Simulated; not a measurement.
# BeSe+ (quartet): one geometry, many settings at distance Se1–Be2 = 4.281 Å

Aim: run BeSe+ (quartet) at one geometry under a spread of methods and options, and see what each costs and gives.

Computed with an electronic-structure code, Gaussian basis. Level: the settings change from run to run.

40 further runs of the same task are left out: 18 for a known fault of the program, 17 that didn't finish, 5 set aside as unsound or not needed. Runs told in other sessions of the task aren't counted.

## (1) The system

The geometry derives from a PBE0/def2-TZVP stationary point (not a proven minimum). One bond is set to the value named and the two fragments are kept rigid. No spin-orbit coupling is included. The filled d shell of Se may be among the frozen orbitals whatever the setting's name suggests.

2 atoms, charge 1, spin multiplicity 4.

Atoms are counted from 1 here; the program's logs count them from 0.

No contacts short enough for the rule that draws bonds.

## (2) CCSDT(Q)/B/6-31G*

in.yaml

```yaml
crystal:
  periodic: [false, false, false]
  atoms:
    - {symbol: Se, position_ang: [0.000000, 0.000000, 0.000000]}
    - {symbol: Be, position_ang: [0.000000, 0.000000, 4.281000]}
basis:
  gaussian: {orbitals: "6-31G*"}
total_charge: 1
magnetization: {spin_polarized: true, initial_magnetization: 3}
hamiltonian: {xc: {name: PBE0}}
correlation: {method: ccsdt_q_b, electrons: outside_noble_gas}
accuracy: high
```

Launch:

```console
dft run in.yaml --threads 1 --pin off --events-out ev --progress --plain --max-ram 2393MiB
```

Log, shortened:

```text
Functional definition: PBE0
  name "PBE0"
  cite "Adamo & Barone, J. Chem. Phys. 110, 6158 (1999) doi:10.1063/1.478522"
  cite "Perdew, Burke & Ernzerhof, Phys. Rev. Lett. 77, 3865 (1996) doi:10.1103/PhysRevLett.77.3865"
  parent pbe
[...]
742 factors; integrals over basis functions are off by at most 3.4e-9 eV
[...]
mean field -65722.23514274 eV, -2415.2475933647 hartree, gradient 3.6e-8 eV, S^2 3.768559; 3 other end points of the search recorded, 0 dependent functions left out
15 core orbitals not correlated: weight in the atoms' cores, before any rotation towards them, 1.000 or more for the frozen orbitals, at most 0.000 for the correlated occupied ones
reference -65682.72990056 eV, -2413.7958024922 hartree; 5, 2 occupied and 30, 33 virtual orbitals, 742 factors
second order -2.31075171 eV of doubles, -0.11412542 eV of singles
cycle   1  -2.59394364 eV  change   -5.9e-1 eV  update   6.7e-2
[...]
cycle  47  -3.03360831 eV  change   2.4e-10 eV  update  2.9e-10
perturbative correction -0.00452949 eV, -0.0001664558 hartree
WARN: these amplitudes may be one of several solutions (largest doubles amplitude 0.12, level shift 4.95 eV)
Total energy: -65685.76803836 eV, -2413.9074519972 hartree
```

Wall time 15 s (1 thread of AMD EPYC 7B13, shared host).

From the report: ⟨S²⟩ of the determinant 3.769 (pure quartet: 3.75); correlation -3.0381 eV; T1 0.047; largest double amplitude 0.12. The orbitals are Kohn-Sham ones, so correlation energy and T1 don't compare with those on Hartree-Fock orbitals. The report flags that the cluster equations may have other roots.

## (3) NEVPT4(SD)(3,4)/cc-pVDZ

in.yaml

```yaml
crystal:
  periodic: [false, false, false]
  atoms:
    - {symbol: Se, position_ang: [0.000000, 0.000000, 0.000000]}
    - {symbol: Be, position_ang: [0.000000, 0.000000, 4.281000]}
basis:
  gaussian: {orbitals: cc-pVDZ, fitting: {mean_field: def2-universal-jkfit}}
total_charge: 1
magnetization: {spin_polarized: false, initial_magnetization: 3}
correlation: {method: fic_nevpt4_sd, electrons: outside_noble_gas, active_space: {window: {electrons: 3, orbitals: 4}}}
```

Launched as before.

Log, shortened:

```text
Functional definition: HF
  name "HF"
  cite "Fock, Z. Phys. 61, 126 (1930) doi:10.1007/BF01340294"
  parent pbe
[...]
317 factors; integrals over basis functions are off by at most 3.2e-1 eV
[...]
mean field -65690.46949097 eV, -2414.0802271937 hartree, gradient 3.2e-6 eV, S^2 3.750000; 8 other end points of the search recorded, 0 dependent functions left out
reference -65690.46949097 eV, -2414.0802271937 hartree; 20, 17 occupied and 21, 24 virtual orbitals, 317 factors
state -65690.46949097 eV, -2414.0802271937 hartree
state -65690.46949097 eV, -2414.0802271937 hartree; corrected -65693.07230427 eV, -2414.1758788184 hartree
WARN: 1 active orbitals are nearly empty or full. The corrections depend on them more than the energy does, and are more stable in an active space without them
Total energy: -65693.07230427 eV, -2414.1758788184 hartree
```

It took 1.8 s on 1 thread of AMD EPYC 7B13, shared host.

From the report: 2 determinants; active occupations 1.00, 1.00, 1.00, 0.00. The report marks this result as in doubt.

## (4) CASSCF(3,4)/def2-SVPD

in.yaml

```yaml
crystal:
  periodic: [false, false, false]
  atoms:
    - {symbol: Se, position_ang: [0.000000, 0.000000, 0.000000]}
    - {symbol: Be, position_ang: [0.000000, 0.000000, 4.281000]}
basis:
  gaussian: {orbitals: def2-SVPD}
total_charge: 1
magnetization: {spin_polarized: false, initial_magnetization: 3}
hamiltonian: {pseudopotentials: {relativity: none}}
correlation: {active_space: {window: {electrons: 3, orbitals: 4}, states: [{multiplicity: 4, weights: [1, 1]}], root: 0}}
output: {forces: true}
```

Launched as before.

Log, shortened:

```text
Functional definition: HF
  name "HF"
  cite "Fock, Z. Phys. 61, 126 (1930) doi:10.1007/BF01340294"
  parent pbe
[...]
881 factors; integrals over basis functions are off by at most 1.8e-7 eV
[...]
mean field -65682.85147532 eV, -2413.8002702823 hartree, gradient 8.6e-7 eV, S^2 3.750000; 10 other end points of the search recorded, 0 dependent functions left out
reference -65682.85147532 eV, -2413.8002702823 hartree; 20, 17 occupied and 33, 36 virtual orbitals, 881 factors
state -65682.85080584 eV, -2413.8002456793 hartree
state -65679.17718444 eV, -2413.6652425828 hartree
[...]
Total energy: -65682.85080584 eV, -2413.8002456793 hartree
Atom 0 at     0.000000     0.000000     0.000000 Å, force    -0.000000    -0.000000     0.306315 eV/Å
Atom 1 at     0.000000     0.000000     4.281000 Å, force     0.000000     0.000000    -0.306315 eV/Å
Dipole moment:     0.000000    -0.000000     3.366645 e Å
```

Run time: 5.5 s. Hardware: 1 thread of AMD EPYC 7B13, shared host.

From the report: 4 determinants; active occupations (of the averaged states) 1.00, 1.00, 0.50, 0.50.

## (5) NEVPT4(SD)(7,6)/cc-pVDZ

in.yaml

```yaml
crystal:
  periodic: [false, false, false]
  atoms:
    - {symbol: Se, position_ang: [0.000000, 0.000000, 0.000000]}
    - {symbol: Be, position_ang: [0.000000, 0.000000, 4.281000]}
basis:
  gaussian: {orbitals: cc-pVDZ}
total_charge: 1
magnetization: {spin_polarized: false, initial_magnetization: 3}
correlation: {method: fic_nevpt4_sd, electrons: outside_noble_gas, active_space: {window: {electrons: 7, orbitals: 6}}}
scf: {lower_state_search: off}
```

Launched as before.

Log, shortened:

```text
Functional definition: HF
  name "HF"
  cite "Fock, Z. Phys. 61, 126 (1930) doi:10.1007/BF01340294"
  parent pbe
[...]
456 factors; integrals over basis functions are off by at most 2.3e-4 eV
[...]
mean field -65690.46989583 eV, -2414.0802420719 hartree, gradient 1.5e-6 eV, S^2 3.750000; 0 other end points of the search recorded, 0 dependent functions left out
reference -65690.46989583 eV, -2414.0802420719 hartree; 20, 17 occupied and 21, 24 virtual orbitals, 456 factors
state -65690.79517143 eV, -2414.0921957300 hartree
state -65690.79517143 eV, -2414.0921957300 hartree; corrected -65693.01542178 eV, -2414.1737884252 hartree
state -65690.74674907 eV, -2414.0904162408 hartree
state -65690.74674907 eV, -2414.0904162408 hartree; corrected -65693.01664965 eV, -2414.1738335485 hartree
state -65690.74674907 eV, -2414.0904162408 hartree; corrected -65693.01664965 eV, -2414.1738335485 hartree
WARN: the results are in doubt because another end's mean lies 0.048 eV lower, and its corrected mean 0.001 eV higher
Total energy: -65693.01664965 eV, -2414.1738335485 hartree
In doubt: another end's mean lies 0.048 eV lower, and its corrected mean 0.001 eV higher
Checks for a lower state left out: stability, starts, cluster_reference, orbital_swaps, neighbouring_geometries, increment
```

It took 2.7 s on 1 thread of AMD EPYC 7B13, shared host.

From the report: 44 determinants; active occupations 2.00, 1.99, 1.00, 1.00, 1.00, 0.01. Mind the lines of doubt at the end of the log.

## (6) CCSDT(Q)/B on UHF/cc-pVDZ

in.yaml

```yaml
crystal:
  periodic: [false, false, false]
  atoms:
    - {symbol: Se, position_ang: [0.000000, 0.000000, 0.000000]}
    - {symbol: Be, position_ang: [0.000000, 0.000000, 4.281000]}
basis:
  gaussian: {orbitals: cc-pVDZ}
total_charge: 1
magnetization: {spin_polarized: true, initial_magnetization: 3}
correlation: {method: ccsdt_q_b, electrons: outside_noble_gas, diis_vectors: 4}
```

Same command.

Log, shortened:

```text
Functional definition: HF
  name "HF"
  cite "Fock, Z. Phys. 61, 126 (1930) doi:10.1007/BF01340294"
  parent pbe
[...]
741 factors; integrals over basis functions are off by at most 9.7e-8 eV
[...]
mean field -65690.58547407 eV, -2414.0844894941 hartree, gradient 3.1e-6 eV, S^2 3.763674; 15 other end points of the search recorded, 0 dependent functions left out
determinant -65690.58547407 eV, -2414.0844894941 hartree, with singles and doubles -65693.13874301 eV, -2414.1783203968 hartree
determinant -65690.25391766 eV, -2414.0723050207 hartree, with singles and doubles -65692.64281912 eV, -2414.1600955302 hartree
determinant -65687.21847592 eV, -2413.9607545943 hartree, with singles and doubles -65689.34430493 eV, -2414.0388773693 hartree
determinant -65687.10467148 eV, -2413.9565723583 hartree, with singles and doubles -65689.66441178 eV, -2414.0506410792 hartree
[...]
determinant -65690.25391766 eV, -2414.0723050207 hartree, with singles and doubles -65692.64424614 eV, -2414.1601479722 hartree
determinant -65690.58547407 eV, -2414.0844894941 hartree, with singles and doubles -65693.20907223 eV, -2414.1809049480 hartree
determinant -65690.25391766 eV, -2414.0723050207 hartree, with singles and doubles -65692.64415711 eV, -2414.1601447004 hartree
15 core orbitals not correlated: weight in the atoms' cores, before any rotation towards them, 1.000 or more for the frozen orbitals, at most 0.000 for the correlated occupied ones
reference -65690.58547407 eV, -2414.0844894941 hartree; 5, 2 occupied and 21, 24 virtual orbitals, 741 factors
second order -2.01919680 eV of doubles, -0.00000000 eV of singles
cycle   1  -2.35965223 eV  change   -3.4e-1 eV  update   6.0e-2
[...]
cycle   2  -2.73589427 eV  change    1.7e-9 eV  update   5.9e-7
perturbative correction -0.00825671 eV, -0.0003034284 hartree
Total energy: -65693.32962505 eV, -2414.1853351825 hartree
```

It took 20 s on 1 thread of AMD EPYC 7B13, shared host.

From the report: ⟨S²⟩ of the determinant 3.764 (pure quartet: 3.75); correlation -2.7442 eV; T1 0.181; largest double amplitude 0.14.

## (7) The runs in one table

Where basis and cores are those of an earlier FCI/cc-pVDZ run (-65693.3167 eV), and the records show the same count of frozen orbitals and kind of state, the miss against it is given; a blank cell means that this couldn't be shown. † marks a result that the program doubts.

```
                                            level         correlated  functions  energy (eV)  from FCI (meV)   time
           CCSDT(Q)/B/6-31G* (on PBE0 orbitals) †  outside noble gas         50  -65685.7680                   15 s
                        NEVPT4(SD)(3,4)/cc-pVDZ †  outside noble gas         41  -65693.0723           244.4  1.8 s
CASSCF(3,4)/def2-SVPD (lowest root of an average)                            53  -65682.8508                  5.5 s
                        NEVPT4(SD)(7,6)/cc-pVDZ †  outside noble gas         41  -65693.0166           300.1  2.7 s
                        CCSDT(Q)/B on UHF/cc-pVDZ  outside noble gas         41  -65693.3296           -12.9   20 s
```

## (8) What came out

```
quantity                             value
    runs                                 5
quickest  NEVPT4(SD)(3,4)/cc-pVDZ †, 1.8 s
 slowest   CCSDT(Q)/B on UHF/cc-pVDZ, 20 s
```

**Reading.** Total energies in different bases, with other cores or another treatment of relativity can't be set against each other. «valence» and «outside noble gas» are the program's key words; the logs give how many orbitals each freezes, and for Ga to Kr the 3d shell needn't follow the word's plain sense. CCSDT(Q)/B on UHF/cc-pVDZ took 11 times as long as NEVPT4(SD)(3,4)/cc-pVDZ †; the jobs differ in more than the method. Among the correlated runs with a miss given, it spans -13 to +300 meV.
